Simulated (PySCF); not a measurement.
# A base run of SrAs (quartet) and its variants, part 3 of 3

PySCF 2.14.0; each run moves one setting of the base script, with the edits that it forces. The steps go on from the part before.

### Step 5. Initial guess atom

Edit 3 changes initial guess: minao → atom.

Input file input.py:

```python
from pyscf import gto, dft
from pyscf.geomopt.geometric_solver import optimize

mol = gto.M(
    atom='Sr 0 0 0; As 0 0 2.885',
    basis='crenbl',
    ecp={'Sr': 'crenbl', 'As': 'crenbl'},
    charge=0,
    spin=3,
    verbose=4,
)
mf = dft.UKS(mol, xc='lc_wpbe')
mf.init_guess = 'atom'
mf.kernel()
g = mf.nuc_grad_method()
g.grid_response = True
mol_eq = optimize(g.as_scanner(), maxsteps=30)
print('optimised geometry (angstrom)')
print(mol_eq.tostring('raw'))
print('orbital energies (hartree):', [e[max(0, n-3):n+3].round(4) for e, n in zip(mf.mo_energy, mol.nelec)])
```

On the command line:

```bash
OMP_NUM_THREADS=1 python input.py
```

Log:

```text
PySCF version 2.14.0

[INPUT] verbose = 4
[INPUT] num. atoms = 2
[INPUT] num. electrons = 25
[INPUT] charge = 0
[INPUT] spin (= nelec alpha-beta = 2S) = 3
[INPUT] symmetry False subgroup None
[INPUT] Mole.unit = angstrom
[INPUT] Symbol           X                Y                Z      unit          X                Y                Z       unit  Magmom
[INPUT]  1 Sr     0.000000000000   0.000000000000   0.000000000000 AA    0.000000000000   0.000000000000   0.000000000000 Bohr   0.0
[INPUT]  2 As     0.000000000000   0.000000000000   2.885000000000 AA    0.000000000000   0.000000000000   5.451859869370 Bohr   0.0

nuclear repulsion = 27.513546494974
number of shells = 20
number of NR pGTOs = 52
number of NR cGTOs = 52
basis = crenbl
ecp = {'Sr': 'crenbl', 'As': 'crenbl'}

******** <class 'pyscf.dft.uks.UKS'> ********
method = UKS
initial guess = atom
damping factor = 0
level_shift factor = 0
DIIS = <class 'pyscf.scf.diis.CDIIS'>
diis_start_cycle = 1
diis_space = 8
diis_damp = 0
SCF conv_tol = 1e-09
SCF conv_tol_grad = None
SCF max_cycles = 50
direct_scf = True
direct_scf_tol = 1e-13
number electrons alpha = 14  beta = 11
XC library pyscf.dft.libxc version 7.0.0
    S. Lehtola, C. Steigemann, M. J.T. Oliveira, and M. A.L. Marques.,  SoftwareX 7, 1–5 (2018)
XC functionals = lc_wpbe
    O. A. Vydrov and G. E. Scuseria.,  J. Chem. Phys. 125, 234109 (2006)
radial grids:
    Treutler-Ahlrichs [JCP 102, 346 (1995); DOI:10.1063/1.469408] (M4) radial grids

becke partition: Becke, JCP 88, 2547 (1988); DOI:10.1063/1.454033
pruning grids: <function nwchem_prune>
grids dens level: 3
symmetrized grids: False
atomic radii adjust function: <function treutler_atomic_radii_adjust>
small_rho_cutoff = 0
Set gradient conv threshold to 3.16228e-05
Spherically averaged atomic HF for {'As', 'Sr'}

******** <class 'pyscf.scf.atom_hf.AtomSphAverageRHF'> ********
method = AtomSphAverageRHF
initial guess = minao
damping factor = 0
level_shift factor = 0
DIIS = <class 'pyscf.scf.diis.CDIIS'>
diis_start_cycle = 1
diis_space = 8
diis_damp = 0
SCF conv_tol = 1e-09
SCF conv_tol_grad = None
SCF max_cycles = 50
direct_scf = True
direct_scf_tol = 1e-13
atom = Sr
Set gradient conv threshold to 3.16228e-05
Initial guess from minao.
init E= -22.8378393941145
cycle= 1 E= -30.2887684418256  delta_E= -7.45  |g|=    0  |ddm|= 9.89
cycle= 2 E= -30.3011355888883  delta_E= -0.0124  |g|=    0  |ddm|= 0.539
cycle= 3 E= -30.3012414934564  delta_E= -0.000106  |g|=    0  |ddm|= 0.137
cycle= 4 E= -30.3012505127205  delta_E= -9.02e-06  |g|=    0  |ddm|= 0.0451
cycle= 5 E= -30.3012510494221  delta_E= -5.37e-07  |g|=    0  |ddm|= 0.0129
cycle= 6 E= -30.3012510512945  delta_E= -1.87e-09  |g|=    0  |ddm|= 0.000737
cycle= 7 E= -30.3012510513131  delta_E= -1.86e-11  |g|=    0  |ddm|= 7.94e-05
Extra cycle  E= -30.3012510513131  delta_E= 1.07e-14  |g|=    0  |ddm|= 6.41e-07
Atomic HF for atom  Sr  converged. SCF energy = -30.3012510513131

******** <class 'pyscf.scf.atom_hf.AtomSphAverageRHF'> ********
method = AtomSphAverageRHF
initial guess = minao
damping factor = 0
level_shift factor = 0
DIIS = <class 'pyscf.scf.diis.CDIIS'>
diis_start_cycle = 1
diis_space = 8
diis_damp = 0
SCF conv_tol = 1e-09
SCF conv_tol_grad = None
SCF max_cycles = 50
direct_scf = True
direct_scf_tol = 1e-13
atom = As
Set gradient conv threshold to 3.16228e-05
Initial guess from minao.
init E= -107.636059920759
cycle= 1 E= -111.3222960488  delta_E= -3.69  |g|=    0  |ddm|= 1.55
cycle= 2 E= -111.325756502432  delta_E= -0.00346  |g|=    0  |ddm|= 0.112
cycle= 3 E= -111.325844766474  delta_E= -8.83e-05  |g|=    0  |ddm|= 0.0447
cycle= 4 E= -111.325853358916  delta_E= -8.59e-06  |g|=    0  |ddm|= 0.00544
cycle= 5 E= -111.325854102266  delta_E= -7.43e-07  |g|=    0  |ddm|= 0.00512
cycle= 6 E= -111.325854102927  delta_E= -6.61e-10  |g|=    0  |ddm|= 0.000124
Extra cycle  E= -111.325854102931  delta_E= -3.45e-12  |g|=    0  |ddm|= 6.03e-06
Atomic HF for atom  As  converged. SCF energy = -111.325854102931

tot grids = 42336
init E= -145.090982520655
[... the frontier-level lines of each cycle are left out ...]

cycle= 1 E= -145.198065086073  delta_E= -0.107  |g|= 0.275  |ddm|= 1.41
cycle= 2 E= -145.212059428361  delta_E= -0.014  |g|= 0.169  |ddm|= 0.477
cycle= 3 E= -145.216644454616  delta_E= -0.00459  |g|= 0.016  |ddm|= 0.134
cycle= 4 E= -145.21815614928  delta_E= -0.00151  |g|= 0.00889  |ddm|= 0.187
cycle= 5 E= -145.21867820065  delta_E= -0.000522  |g|= 0.00459  |ddm|= 0.118
cycle= 6 E= -145.218881336875  delta_E= -0.000203  |g|= 0.00196  |ddm|= 0.0984
cycle= 7 E= -145.218914435361  delta_E= -3.31e-05  |g|= 0.000874  |ddm|= 0.0349
cycle= 8 E= -145.218921707812  delta_E= -7.27e-06  |g|= 0.000188  |ddm|= 0.0197
cycle= 9 E= -145.218921850488  delta_E= -1.43e-07  |g|= 6.36e-05  |ddm|= 0.00303
cycle= 10 E= -145.218921885882  delta_E= -3.54e-08  |g|= 1.97e-05  |ddm|= 0.0011
cycle= 11 E= -145.218921888103  delta_E= -2.22e-09  |g|= 6.61e-06  |ddm|= 0.000407
cycle= 12 E= -145.218921888299  delta_E= -1.95e-10  |g|= 1.54e-06  |ddm|= 0.000139
Extra cycle  E= -145.218921888306  delta_E= -7.19e-12  |g|= 7.18e-07  |ddm|= 1.77e-05
converged SCF energy = -145.218921888306  <S^2> = 3.7636665  2S+1 = 4.0068274
Create scanner for <class 'pyscf.grad.uks.Gradients'>
Create scanner for <class 'pyscf.dft.uks.UKS'>
input.py

Current date and time:

#|     Arguments passed to driver run_optimizer():      |#
logIni                    <dir>
maxiter                   30
----------------------------------------------------------
Custom engine selected.
Bonds will be generated from interatomic distances less than 1.20 times sum of covalent radii
6 internal coordinates being used (instead of 6 Cartesians)
Internal coordinate system (atoms numbered from 1):
Distance 1-2
Translation-X 1-2
Translation-Y 1-2
Translation-Z 1-2
Rotation-A 1-2
Rotation-B 1-2
Rotation-C 1-2
> ===== Optimization Info: ====
> Job type: Energy minimization
> Maximum number of optimization cycles: 30
> Initial / maximum trust radius (Angstrom): 0.100 / 0.300
> Convergence Criteria:
> Will converge when all 5 criteria are reached:
>  |Delta-E| < 1.00e-06
>  RMS-Grad  < 3.00e-04
>  Max-Grad  < 4.50e-04
>  RMS-Disp  < 1.20e-03
>  Max-Disp  < 1.80e-03
> === End Optimization Info ===

Geometry optimization cycle 1
Cartesian coordinates (Angstrom)
 Atom        New coordinates             dX        dY        dZ
  Sr   0.000000   0.000000   0.000000    0.000000  0.000000  0.000000
  As   0.000000   0.000000   2.885000    0.000000  0.000000  0.000000

WARN: Mole.unit (angstrom) is changed to Bohr

New geometry
   1 Sr     0.000000000000   0.000000000000   0.000000000000 AA    0.000000000000   0.000000000000   0.000000000000 Bohr
[... 237 lines left out ...]
radial grids:
    Treutler-Ahlrichs [JCP 102, 346 (1995); DOI:10.1063/1.469408] (M4) radial grids

becke partition: Becke, JCP 88, 2547 (1988); DOI:10.1063/1.454033
pruning grids: <function nwchem_prune>
grids dens level: 3
symmetrized grids: False
atomic radii adjust function: <function treutler_atomic_radii_adjust>
small_rho_cutoff = 0
Set gradient conv threshold to 3.16228e-05
tot grids = 42336
init E= -145.232794241062
cycle= 1 E= -145.233425974736  delta_E= -0.000632  |g|= 0.00106  |ddm|= 0.0107
cycle= 2 E= -145.233427407597  delta_E= -1.43e-06  |g|= 0.000411  |ddm|= 0.00416
cycle= 3 E= -145.233427702084  delta_E= -2.94e-07  |g|= 0.000245  |ddm|= 0.00173
cycle= 4 E= -145.233428173171  delta_E= -4.71e-07  |g|= 0.000148  |ddm|= 0.00265
cycle= 5 E= -145.233428367035  delta_E= -1.94e-07  |g|= 8.63e-05  |ddm|= 0.00212
cycle= 6 E= -145.233428427571  delta_E= -6.05e-08  |g|= 3.05e-05  |ddm|= 0.00176
cycle= 7 E= -145.233428437138  delta_E= -9.57e-09  |g|= 4.34e-06  |ddm|= 0.000849
cycle= 8 E= -145.23342843725  delta_E= -1.12e-10  |g|= 1.29e-06  |ddm|= 6.84e-05
Extra cycle  E= -145.233428437257  delta_E= -7.36e-12  |g|= 6.98e-07  |ddm|= 1.13e-05
converged SCF energy = -145.233428437257  <S^2> = 3.7835719  2S+1 = 4.0167509

******** <class 'pyscf.grad.rhf.Gradients_Scanner'> for <class 'pyscf.scf.hf.UKS_Scanner'> ********
unit = Eh/Bohr
grid_response = True
--------------- UKS_Scanner gradients ---------------
         x                y                z
0 Sr    -0.0000000000    -0.0000000000     0.0002148136
1 As     0.0000000000     0.0000000000    -0.0002148136
----------------------------------------------
cycle 5: E = -145.233428437  dE = -3.85462e-05  norm(grad) = 0.000303792
Step    4 : Displace = 1.188e-02/1.188e-02 (rms/max) Trust = 2.828e-01 (+) Grad = 2.148e-04/2.148e-04 (rms/max) E (change) = -145.2334284373 (-3.855e-05) Quality = 1.110
Hessian Eigenvalues: 2.96769e-02 5.00000e-02 5.00000e-02 ... 5.00000e-02 5.00000e-02 5.00000e-02

Geometry optimization cycle 6
Cartesian coordinates (Angstrom)
 Atom        New coordinates             dX        dY        dZ
  Sr   0.000000   0.000000  -0.213332    0.000000  0.000000 -0.001915
  As  -0.000000  -0.000000   3.098332   -0.000000 -0.000000  0.001915
New geometry
   1 Sr     0.000000000000   0.000000000000  -0.213331731722 AA    0.000000000000   0.000000000000  -0.403138546634 Bohr
   2 As    -0.000000000000  -0.000000000000   3.098331731717 AA   -0.000000000000  -0.000000000000   5.854998415994 Bohr

******** <class 'pyscf.scf.hf.UKS_Scanner'> ********
method = UKS_Scanner
initial guess = atom
damping factor = 0
level_shift factor = 0
DIIS = <class 'pyscf.scf.diis.CDIIS'>
diis_start_cycle = 1
diis_space = 8
diis_damp = 0
SCF conv_tol = 1e-09
SCF conv_tol_grad = None
SCF max_cycles = 50
direct_scf = True
direct_scf_tol = 1e-13
number electrons alpha = 14  beta = 11
XC library pyscf.dft.libxc version 7.0.0
    S. Lehtola, C. Steigemann, M. J.T. Oliveira, and M. A.L. Marques.,  SoftwareX 7, 1–5 (2018)
XC functionals = lc_wpbe
    O. A. Vydrov and G. E. Scuseria.,  J. Chem. Phys. 125, 234109 (2006)
radial grids:
    Treutler-Ahlrichs [JCP 102, 346 (1995); DOI:10.1063/1.469408] (M4) radial grids

becke partition: Becke, JCP 88, 2547 (1988); DOI:10.1063/1.454033
pruning grids: <function nwchem_prune>
grids dens level: 3
symmetrized grids: False
atomic radii adjust function: <function treutler_atomic_radii_adjust>
small_rho_cutoff = 0
Set gradient conv threshold to 3.16228e-05
tot grids = 42336
init E= -145.233317864777
cycle= 1 E= -145.233429119634  delta_E= -0.000111  |g|= 0.000171  |ddm|= 0.00169
cycle= 2 E= -145.233429157367  delta_E= -3.77e-08  |g|= 6.68e-05  |ddm|= 0.000667
cycle= 3 E= -145.233429169978  delta_E= -1.26e-08  |g|= 4.03e-05  |ddm|= 0.000284
cycle= 4 E= -145.233429183145  delta_E= -1.32e-08  |g|= 2.4e-05  |ddm|= 0.000447
cycle= 5 E= -145.233429188944  delta_E= -5.8e-09  |g|= 1.36e-05  |ddm|= 0.000369
cycle= 6 E= -145.233429190785  delta_E= -1.84e-09  |g|= 4.87e-06  |ddm|= 0.000274
cycle= 7 E= -145.233429191022  delta_E= -2.37e-10  |g|= 6.78e-07  |ddm|= 0.000135
Extra cycle  E= -145.233429191024  delta_E= -2.1e-12  |g|= 3.56e-07  |ddm|= 5.52e-06
converged SCF energy = -145.233429191024  <S^2> = 3.783891  2S+1 = 4.0169098

******** <class 'pyscf.grad.rhf.Gradients_Scanner'> for <class 'pyscf.scf.hf.UKS_Scanner'> ********
unit = Eh/Bohr
grid_response = True
--------------- UKS_Scanner gradients ---------------
         x                y                z
0 Sr    -0.0000000000    -0.0000000000     0.0000093504
1 As     0.0000000000     0.0000000000    -0.0000093504
----------------------------------------------
cycle 6: E = -145.233429191  dE = -7.53767e-07  norm(grad) = 1.32235e-05
Step    5 : Displace = 1.915e-03/1.915e-03 (rms/max) Trust = 3.000e-01 (+) Grad = 9.350e-06/9.350e-06 (rms/max) E (change) = -145.2334291910 (-7.538e-07) Quality = 0.970
Hessian Eigenvalues: 2.83852e-02 5.00000e-02 5.00000e-02 ... 5.00000e-02 5.00000e-02 5.00000e-02

Geometry optimization cycle 7
Cartesian coordinates (Angstrom)
 Atom        New coordinates             dX        dY        dZ
  Sr   0.000000   0.000000  -0.213419    0.000000  0.000000 -0.000087
  As  -0.000000  -0.000000   3.098419   -0.000000 -0.000000  0.000087
New geometry
   1 Sr     0.000000000000   0.000000000000  -0.213418890754 AA    0.000000000001   0.000000000000  -0.403303253333 Bohr
   2 As    -0.000000000000  -0.000000000000   3.098418890749 AA   -0.000000000001  -0.000000000000   5.855163122694 Bohr

******** <class 'pyscf.scf.hf.UKS_Scanner'> ********
method = UKS_Scanner
initial guess = atom
damping factor = 0
level_shift factor = 0
DIIS = <class 'pyscf.scf.diis.CDIIS'>
diis_start_cycle = 1
diis_space = 8
diis_damp = 0
SCF conv_tol = 1e-09
SCF conv_tol_grad = None
SCF max_cycles = 50
direct_scf = True
direct_scf_tol = 1e-13
number electrons alpha = 14  beta = 11
XC library pyscf.dft.libxc version 7.0.0
    S. Lehtola, C. Steigemann, M. J.T. Oliveira, and M. A.L. Marques.,  SoftwareX 7, 1–5 (2018)
XC functionals = lc_wpbe
    O. A. Vydrov and G. E. Scuseria.,  J. Chem. Phys. 125, 234109 (2006)
radial grids:
    Treutler-Ahlrichs [JCP 102, 346 (1995); DOI:10.1063/1.469408] (M4) radial grids

becke partition: Becke, JCP 88, 2547 (1988); DOI:10.1063/1.454033
pruning grids: <function nwchem_prune>
grids dens level: 3
symmetrized grids: False
atomic radii adjust function: <function treutler_atomic_radii_adjust>
small_rho_cutoff = 0
Set gradient conv threshold to 3.16228e-05
tot grids = 42336
init E= -145.233424058921
cycle= 1 E= -145.233429190203  delta_E= -5.13e-06  |g|= 7.81e-06  |ddm|= 7.66e-05
cycle= 2 E= -145.233429190282  delta_E= -7.98e-11  |g|= 3.08e-06  |ddm|= 3.05e-05
Extra cycle  E= -145.233429190314  delta_E= -3.12e-11  |g|= 1.84e-06  |ddm|= 1.55e-05
converged SCF energy = -145.233429190314  <S^2> = 3.7838995  2S+1 = 4.016914

******** <class 'pyscf.grad.rhf.Gradients_Scanner'> for <class 'pyscf.scf.hf.UKS_Scanner'> ********
unit = Eh/Bohr
grid_response = True
--------------- UKS_Scanner gradients ---------------
         x                y                z
0 Sr    -0.0000000000     0.0000000000    -0.0000005072
1 As     0.0000000000    -0.0000000000     0.0000005072
----------------------------------------------
cycle 7: E = -145.23342919  dE = 7.10287e-10  norm(grad) = 7.17316e-07
Step    6 : Displace = 8.716e-05/8.716e-05 (rms/max) Trust = 3.000e-01 (=) Grad = 5.072e-07/5.072e-07 (rms/max) E (change) = -145.2334291903 (+7.103e-10) Quality = -0.461
Hessian Eigenvalues: 2.83852e-02 5.00000e-02 5.00000e-02 ... 5.00000e-02 5.00000e-02 5.00000e-02
Converged! =D

    #| If this code has benefited your research, please support us by citing: |#
    #| Wang, L.-P.; Song, C.C. (2016) "Geometry optimization made simple with |#
    #| translation and rotation coordinates", J. Chem, Phys. 144, 214108.     |#
    #|                                     |#
optimised geometry (angstrom)
Sr          0.00000000        0.00000000       -0.21341889
As         -0.00000000       -0.00000000        3.09841889
orbital energies (hartree): [array([-0.3117, -0.3086, -0.2138,  0.0035,  0.0035,  0.0333]), array([-1.0525, -0.6006, -0.2554, -0.0248, -0.0084, -0.0084])]
```

It took 26 s on 1 thread of Arm Neoverse V1, shared host.

This run: at the starting geometry E(SCF) = -145.218922 Eh (no change), 12 cycles, ⟨S²⟩ = 3.764, optimised bond 3.312 Å in 7 steps; the optimisation lowers the energy by 0.395 eV.

Relaxation path:

```tsv
step	energy from step 1 (hartree)
1	0.000000
2	-0.011204
3	-0.013961
4	-0.014468
5	-0.014507
6	-0.014507
7	-0.014507
```

The bond:

```tsv
bond	before (Å)	after (Å)	change (Å)
Sr1–As2	2.885	3.312	+0.427
```

### Step 6. All runs together

What follows sums up all 3 parts.

```tsv
run	E(SCF) (hartree)	from base (eV)	cycles	gap, α spin (eV)	after the SCF
base	-145.218922	0	12	5.91	bond 3.312 Å, -0.395 eV
density fitting def2-universal-jkfit	-145.218991	not comparable	12	5.91	bond 3.312 Å, -0.395 eV
bond 25 Å (poor choice)	-145.212269	+0.1810	8	5.82	bond 25.000 Å, 0.000 eV
initial guess atom	-145.218922	0.0000	12	5.91	bond 3.312 Å, -0.395 eV
```

SCF columns refer to the geometry typed in the script.

Distance from each run's final energy (log10 hartree) by cycle:

```tsv
run	cycle 1	cycle 2	cycle 3	cycle 5	cycle 8	cycle 12
base	-1.5	-2.1	-2.7	-3.4	-6.1	-11.0
density fitting def2-universal-jkfit	-1.5	-2.1	-2.7	-3.4	-6.1	-11.0
bond 25 Å (poor choice)	-1.7	-2.5	-4.1	-6.3	< -11	done
initial guess atom	-1.7	-2.2	-2.6	-3.6	-6.7	< -11
```

No change of the SCF energy comes from initial guess atom. Rows marked «poor choice» come from settings spoiled on purpose.
